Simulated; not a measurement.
# La2Fe2Se2O3 (I4/mmm): seeking the equilibrium cell, part 3 of 4

Where does the pressure of La2Fe2Se2O3 (I4/mmm) vanish?

DFT PBE+U (U_eff = 4 eV on Fe 3d), scalar-relativistic, plane waves, PAW. Earlier steps stand in the parts before.

## 4. The same volume, run 3

The input, input.yaml:

```yaml
crystal:
  lattice:
    - [-2.0608245057, 2.0608395062, 9.4894935136]
    - [2.0608245057, -2.0608395062, 9.4894935136]
    - [2.0608245057, 2.0608395062, -9.4894935136]
  atoms:
    - { symbol: La, position: [0.3136675, 0.3136675, 0.0] }
    - { symbol: La, position: [0.6863325, 0.6863325, 0.0] }
    - { symbol: Fe, position: [0.0, 0.5, 0.5], spin: 3.63 }
    - { symbol: Fe, position: [0.5, 0.0, 0.5], spin: -3.63 }
    - { symbol: Se, position: [0.902149, 0.902149, 0.0] }
    - { symbol: Se, position: [0.097851, 0.097851, 0.0] }
    - { symbol: O, position: [0.5, 0.5, 0.0] }
    - { symbol: O, position: [0.250001, 0.750001, 0.5] }
    - { symbol: O, position: [0.749999, 0.249999, 0.5] }
basis:
  ecutwfc: 420
  ecutrho_ratio: 4
kpoints:
  mp_grid: { grid: [6, 6, 6] }
hamiltonian:
  xc: pbe
  hubbard: { sites: [{ species: Fe, l: d, u_eff: 4.0 }] }
scf:
  occupations: { method: gaussian, width: 0.05 }
  lower_state_search: "off"
output:
  forces: true
  stress: true
  eigenvalues: true
  populations: true
magnetization:
  spin_polarized: true
relax:
  f_tol: 0.04
  max_steps: 40
  cell: { stress_tol: 0.4, fix: [volume] }
checkpoint:
  read: start.run
  write: ck
  compress: false
  write_wavefunctions: false
  write_every: 100000
```

It reads its starting density from start.run, saved by an earlier run on this cell.

Command:

```sh
$ dft run input.yaml --threads 8 --pin off --max-ram 22528MiB --backend cpu --events-out ev --progress --plain --runs-dir out
```

What it wrote:

```text
Warning: checkpoint.read: spin seed differs: saved 4eeff1610243…, current 89a68ac1d47f…; the loaded state replaces the seed-built initial guess (but the starting_ns of a DFT+U solve that opens without the state's occupation matrices), so the run may converge into the producing seed's basin, or, where the symmetry group that follows from this deck's starting moments and starting_ns does not hold the saved magnetisation, lose that magnetisation at its first build. Where atoms have moved since the state was saved, this difference can also decide whether moments are moved with them. A self-consistent run of this deck without the state starts from its starting moments and, under a DFT+U term, its starting_ns
Warning: RAYON_NUM_THREADS=8 ignored (pool sized by the plan → 8); use --threads N
basis.fft_grid_basis auto: the FFT boxes are laid along the combinations [[1, 0, 1], [0, 1, 1], [0, 0, 1]] of the cell's own vectors, 4.122, 4.122 and 9.927 Å long. The dense box has 30×30×72 points. Along the cell's own vectors, as sized, it would have 72×72×72, 5.76 times as many. Of the 8 symmetry operations that the crystal satisfies within crystal.symmetry.tolerance (time reversal apart; of a slab, those that keep its plane) the dense box along the cell's own vectors carries 8, and the one as laid loses 6 of those. basis.fft_grid_basis: typed keeps the cell's own vectors: state it where this run's energies or levels are differenced outside the engine with another run's, or held beside a run that keeps those vectors.
La: projections on atomic orbitals take those of the free atom [Kr 4d10] 4f0 5s2 5p6 5d1 6s2, of charge +0.00 (hamiltonian.pseudopotentials.projection_atoms); the dataset's partial waves leave at most 1.9e-5 of an orbital's norm unspanned inside its sphere
Fe: projections on atomic orbitals take those of the free atom [Ne] 3s2 3p6 3d6 4s2, of charge +0.00 (hamiltonian.pseudopotentials.projection_atoms); the dataset's partial waves leave at most 1.1e-6 of an orbital's norm unspanned inside its sphere
Se: projections on atomic orbitals take those of the free atom [Ar] 3d10 4s2 4p4, of charge +0.00 (hamiltonian.pseudopotentials.projection_atoms); the dataset's partial waves leave at most 2.3e-6 of an orbital's norm unspanned inside its sphere
O: projections on atomic orbitals take those of the free atom [He] 2s2 2p4, of charge +0.00 (hamiltonian.pseudopotentials.projection_atoms); the dataset's partial waves leave at most 1.9e-8 of an orbital's norm unspanned inside its sphere
Engine: dft, x86_64-unknown-linux-gnu
Pseudopotentials: kind: paw
Pseudopotential: La, paw, valence charge 11, recommended cutoff 420 eV (normal), La.paw
Pseudopotential: Fe, paw, valence charge 16, recommended cutoff 420 eV (normal), Fe.paw
Pseudopotential: Se, paw, valence charge 16, recommended cutoff 420 eV (normal), Se.paw
Pseudopotential: O, paw, valence charge 6, recommended cutoff 420 eV (normal), O.paw
Functional definition: PBE
  parameter kappa = 0.804
  parameter beta = 0.06672455060314922
  exchange = pbe_x(kappa = kappa, mu = beta*pi^2/3)
  correlation = pbe_c(beta = beta)
Crystal: 9 atoms, lattice volume = 161.209 Å³
Basis set: ecut = 420 eV, 3179 PW (Γ), FFT grids on a1+a3, a2+a3, a3, exchange–correlation on 60×60×144 points (8 copies of the dense FFT grid, shifted against one another)
Bands: 67, of which v1, the nominal top of the filled ones, is band 52 counted from 1 (51 counted from 0)
Symmetry: 8 space group operations
Space group: Immm (ITA 71), of the structure as read, at distance tolerance 5.4e-5 Å
k-points: 46 of 216
Non-local potential: La, projectors of the file, l = 0: 3, l = 1: 2, l = 2: 2, l = 3: 3
Non-local potential: Fe, projectors of the file, l = 0: 3, l = 1: 2, l = 2: 3, l = 3: 1
Non-local potential: Se, projectors of the file, l = 0: 2, l = 1: 2, l = 2: 3, l = 3: 1
Non-local potential: O, projectors of the file, l = 0: 2, l = 1: 2, l = 2: 1
PAW form: soft (Blöchl's): semilocal exchange-correlation on the pseudo side does not see the compensation charge
PAW one-centre angular grid: La, 590 points (default); XC on 64 Gauss nodes
PAW one-centre angular grid: Fe, 590 points (default); XC on 64 Gauss nodes
PAW one-centre angular grid: Se, 590 points (default); XC on 64 Gauss nodes
PAW one-centre angular grid: O, 110 points (default); XC on 64 Gauss nodes
Initial density: read from a saved state, or passed on in memory by an earlier SCF of this step, an earlier step, the calling program or the single point that the run made first
Starting moments: Σ|m| = 7.26 μB on 2 of 9 sites; this step starts from the density that it was given
Initial wavefunctions: pseudopotential atomic-orbital guess
Functional: x = pbe(κ = 0.804, μ = 0.2195149727645171), c = pbe(β = 0.06672455060314922)
iter 1 solved again at ethr=2.03e-7 eV; its pass at ethr=3.10e-3 eV (dr2=2.11e-4 eV) is discarded
SCF iter   1: F=—  HF=-34109.618604 eV  |F-HF|=—  |Δ(HF+E_count)|=         —  Δρ=4.53e-6 (↑4.44e-6 ↓4.53e-6)  dr2=9.44e-8  dr2_m=8.34e-9  M=0.000 μB ∫|m|=7.531 μB  β_m=0.30  ethr=2.03e-7  ⟨swp⟩=3.4  Hψ=39669  notcnv=0
eigensolver tolerance schedule: the retry pair's looser diagonalisation over-reported the residual by 2233.63 of it (diagonalisation noise at 0.17 of the residual, at the tolerance the schedule requests for it); recorded, not acted on — ethr = c·dr2/N_el stays at c = 1.0e-1
preconditioner: auto → Resta (q_TF=auto, 2.536 Å⁻¹)  ε∞=5.9  [insulator: Δε(μ)=2.302 eV  Ē_g=10.608 eV  σ=0.050 eV  W_gap=1.00  n_scr=50 (ndim 8)  ℏωp=23.4 eV  f_vac=0.000  D(μ)=0.00/eV (n_scr^D=0)  ε∞_Penn≈5.9]
spin=Collinear: Resta preconditioning applied to the charge; magnetization (m = ρ↑ − ρ↓) channel mixes plain (no charge-response kernel on spin).
SCF iter   2: F=—  HF=-34109.618604 eV  |F-HF|=—  |Δ(HF+E_count)|=   3.51e-7  Δρ=3.46e-6 (↑3.37e-6 ↓3.46e-6)  dr2=4.62e-8  dr2_m=5.69e-9  M=0.000 μB ∫|m|=7.531 μB  β_m=0.65  ethr=9.08e-11  ⟨swp⟩=9.3  Hψ=26404  notcnv=0
SCF iter   3: F=-34109.618604 eV  HF=-34109.618604 eV  |F-HF|=9.39e-9  |Δ(HF+E_count)|=   4.14e-8  Δρ=2.46e-6 (↑2.40e-6 ↓2.46e-6)  dr2=2.34e-8  dr2_m=1.88e-9  M=0.000 μB ∫|m|=7.531 μB  ethr=4.44e-11  ⟨swp⟩=2.8  Hψ=17209  notcnv=0
SCF 1 converged in 3 iterations: F = -34109.618604 eV  dr2 = 2.34e-8
relax step   1: F+E_penalty+E_count = -34109.61860382 eV  Δ(F+E_penalty+E_count) = +0.000e0 eV  max|allowed force component| = 5.448e-2 eV/Å  Δτ_max = 0.0000 Å  P = +0.017 GPa  Ω = 161.209 Å³  fix = [volume]  reactions: volume +0.017 GPa  (3 SCF iters, dr2 threshold 1.00e-7 eV, accepted)
[... 13 lines left out ...]
relax step   2: F+E_penalty+E_count = -34109.61818566 eV  Δ(F+E_penalty+E_count) = +4.182e-4 eV  max|allowed force component| = 1.116e-1 eV/Å  Δτ_max = 0.0135 Å  P = -0.106 GPa  Ω = 161.209 Å³  fix = [volume]  (7 SCF iters, dr2 threshold 1.85e-7 eV, rejected (line search))
[... 13 lines left out ...]
relax step   3: F+E_penalty+E_count = -34109.61922477 eV  Δ(F+E_penalty+E_count) = -6.209e-4 eV  max|allowed force component| = 3.777e-3 eV/Å  Δτ_max = 0.0067 Å  P = +0.007 GPa  Ω = 161.209 Å³  energy of the carried Pulay correction = +7.970e-17 eV  fix = [volume]  reactions: volume +0.007 GPa  (9 SCF iters, accepted)
[... 9 lines left out ...]
relax step   4: F+E_penalty+E_count = -34109.61924930 eV  Δ(F+E_penalty+E_count) = -2.453e-5 eV  max|allowed force component| = 3.757e-3 eV/Å  Δτ_max = 0.0000 Å  P = +0.007 GPa  Ω = 161.209 Å³  fix = [volume]  reactions: volume +0.007 GPa  stress off target by 4.93e-2 GPa on what of the cell is left free  SCF on the basis re-selected at this cell (its energy is not comparable with the rows above)  (4 SCF iters)
basis re-selected at this cell: Δ(F+E_penalty+E_count) = -2.453e-5 eV, ΔP = +0.000 GPa vs the last step (what re-selecting the basis moved, of the pressure what is left beyond the Pulay correction that the steps carried, after the strain that the cell walked since its last selection, with what the two solves' SCF thresholds leave and, on support functions, any second-order correction that the steps lacked; it is no measure of the basis error at this ecutwfc). This SCF's stress stands 4.93e-2 GPa from its target on what of the cell is left free (relax.cell.stress_tol is 4.00e-1 GPa) and its largest allowed force component is 3.76e-3 eV/Å (relax.f_tol is 4.00e-2 eV/Å): within both
SCF converged after 4 iterations
Magnetization: 0.0000 μB (52.0000 up, 52.0000 down)
Absolute magnetization: 7.5319 μB (∫|ρ↑−ρ↓|, with the PAW one-centre terms)
Spin contamination: 3.9646 ħ² per cell (⟨S²⟩ above its minimum at these occupations)
Per-site moments (μB) at R_I (Å): [(1.337932271608806e-8, 0.9860715954177918), (1.337932269316214e-8, 0.9860715954177914), (3.3022661703497165, 0.8496208742370689), (-3.3022577672263953, 0.8496162953507302), (-3.439084434349986e-7, 1.1426927200036474), (-3.439084433114288e-7, 1.1426927200036474), (-1.1338489798028263e-6, 0.8496162953507302), (-2.8126190638495968e-8, 0.9860715954177918), (-2.8126190563888518e-8, 0.9860715954177914)]
Free energy (F): -34109.619249 eV
Harris-Foulkes:  -34109.619249 eV  (|F-HF|=5.36e-9)
Internal energy: -34109.619249 eV  (E = F + TS)
E sigma→0 (E₀):  -34109.619249 eV
Fermi energy:    11.538433 eV
--- Per-component energies (eV) ---
  E_band       = -1401.429555
  E_kinetic    = 1827.435196
  E_local      = -14064.951460  (includes V_loc(G=0)·N_el)
  E_nonlocal   = -393.945576
  E_hartree    = 6366.177467
  E_xc         = -939.598353
  E_vxc        = -1071.157534  (∫ρ·V_xc dr)
  E_hubbard    = 1.571937  (on-site DFT+U / exact-exchange correction)
  E_vhub       = -22.128524  (the Hubbard potential's part of the band-sum identity)
  E_paw        = -17873.341908  (= ΣΔE_a)
  E_vpaw       = -409.043717  (= ΣTr[D̂ρ^β])
  E_aug_tail   = 0.007402  (compensation charges beyond the density's cutoff)
  E_ewald      = -9032.973954
  E_smearing   = -0.000000  (= −TS)
  E_closure    = -0.000000  (closes the sum)
  Σ components = -34109.619249   (vs F -34109.619249, Δ=0.00e0)
--- Forces (eV/Å), atoms counted from 1 ---
  atom   1  La    -0.00000000     0.00000000     0.00375718
  atom   2  La     0.00000000    -0.00000000    -0.00375718
  atom   3  Fe     0.00000000    -0.00000000     0.00000000
  atom   4  Fe     0.00000000     0.00000000    -0.00000000
  atom   5  Se    -0.00000000     0.00000000     0.00003554
  atom   6  Se     0.00000000    -0.00000000    -0.00003554
  atom   7  O     -0.00000000     0.00000000     0.00000000
  atom   8  O      0.00000000     0.00000000    -0.00005272
  atom   9  O     -0.00000000    -0.00000000     0.00005272
  max |Σ_I F_I| component: 4.27e-19 eV/Å
--- Stress (GPa, compression-positive) ---
       -0.017020       0.000000       0.000000
        0.000000      -0.017611      -0.000000
        0.000000      -0.000000       0.056596
  P = ⅓ Tr σ = 0.0073 GPa (0.073 kbar)
--- Band table (eV; the first three rows and the last of 92) ---
  k-point 0 ↑: bands = ["-78.6569", "-74.5327", "-45.6601", "-44.2532", "-44.1678", "-40.9377", "-40.5704", "-40.4910", "-35.7850", "-35.7850", "-35.7843", "-35.7842", "-35.7839", "-35.7838", "-35.7829", "-35.7829", "-35.7798", "-35.7793", "-20.7161", "-20.5201", "-7.7466", "-7.5924", "-6.3598", "-4.5600", "-4.5583", "-4.2726", "-4.1051", "-4.1033", "-3.0673", "-1.4453", "-1.1360", "5.1641", "5.2629", "5.2679", "5.4144", "6.2356", "6.2504", "6.3194", "6.4988", "7.1106", "7.3108", "7.3222", "7.5876", "7.8308", "8.3918", "8.3956", "9.0247", "9.3920", "9.8303", "9.8594", "10.1108", "10.2083", "12.9165", "13.0164", "13.1600", "13.2232", "13.5069", "13.7873", "13.9094", "13.9862", "14.2419", "14.2435", "14.2464", "14.2728", "14.2774", "14.2812", "14.3130"]
[... 3 lines left out ...]
Occupation matrices written to <dir>
--- Relaxed structure (3 steps of the walk, 2 accepted, 1 SCFs on fresh bases) ---
  F+E_penalty+E_count = -34109.61924930 eV   max|allowed force component| = 3.757e-3 eV/Å   (the final SCF, on the basis selected at the relaxed cell)
  cell:  # Å, volume = 161.2086 Å³
    - [-2.0596758675169218, 2.0596869678474397, 9.500098599825606]
    - [2.0596758675169218, -2.0596869678474397, 9.500098599825606]
    - [2.0596758675169218, 2.0596869678474397, -9.500098599825606]
  atoms:
    - { symbol: La, position: [0.31385805809223, 0.31385805809223, -1.6452708569260276e-35] }
    - { symbol: La, position: [0.6861419419077701, 0.6861419419077701, -1.0404705743440539e-35] }
    - { symbol: Fe, position: [9.917786632373405e-24, 0.49999999999999994, 0.49999999999999994] }
    - { symbol: Fe, position: [0.5, 9.917786632348549e-24, 0.5] }
    - { symbol: Se, position: [0.9025040150343205, 0.9025040150343205, 3.300894460123485e-36] }
    - { symbol: Se, position: [0.0974959849656794, 0.0974959849656794, 2.2044706885066215e-35] }
    - { symbol: O, position: [0.5, 0.5, -4.080794824318329e-35] }
    - { symbol: O, position: [0.25000046214252125, 0.7500004621425214, 0.5000000000000001] }
    - { symbol: O, position: [0.7499995378574787, 0.2499995378574788, 0.5] }
--- Löwdin populations: 9 sites ---
  site symbol       q [e]    m [muB]
     0     La     10.2027     0.0000
     1     La     10.2027     0.0000
     2     Fe     14.9081     3.6064
     3     Fe     14.9081    -3.6064
     4     Se     16.6867     0.0000
     5     Se     16.6867     0.0000
     6      O      7.0237    -0.0000
     7      O      6.5087    -0.0000
     8      O      6.5087    -0.0000
  spilling = 0.003498 (of n_electrons = 104.000000)
```

Run time: 88 s. Hardware: 8 threads of Intel Xeon at 2.50GHz (Skylake/Cascade Lake), shared host; peak memory 1.7 GiB.

The steps of the relaxation:

| step | energy from step 1 (meV/atom) | largest force component (eV/Å) | pressure (GPa) | volume (Å³/atom) |
| --- | --- | --- | --- | --- |
| 1 | 0.0 | 0.054 | 0.02 | 17.912 |
| 2 | 0.0 | 0.112 | -0.11 | 17.912 |
| 3 | -0.1 | 0.004 | 0.01 | 17.912 |
| 4 | -0.1 | 0.004 | 0.01 | 17.912 |

Step 1 is the start. Step 2 was tried and not accepted. Step 4 repeats the geometry before it on a plane-wave basis chosen anew for the final cell, which leaves the energy as it was. The run keeps the 8 symmetry operations that it found, so it can't reach a distortion that breaks them.

In short: volume 17.912 Å³/atom, pressure 0.01 GPa, gap on the mesh 2.30 eV, moments in the atoms' spheres Fe 3.30, -3.30 μB.

[end of part 3 of 4]
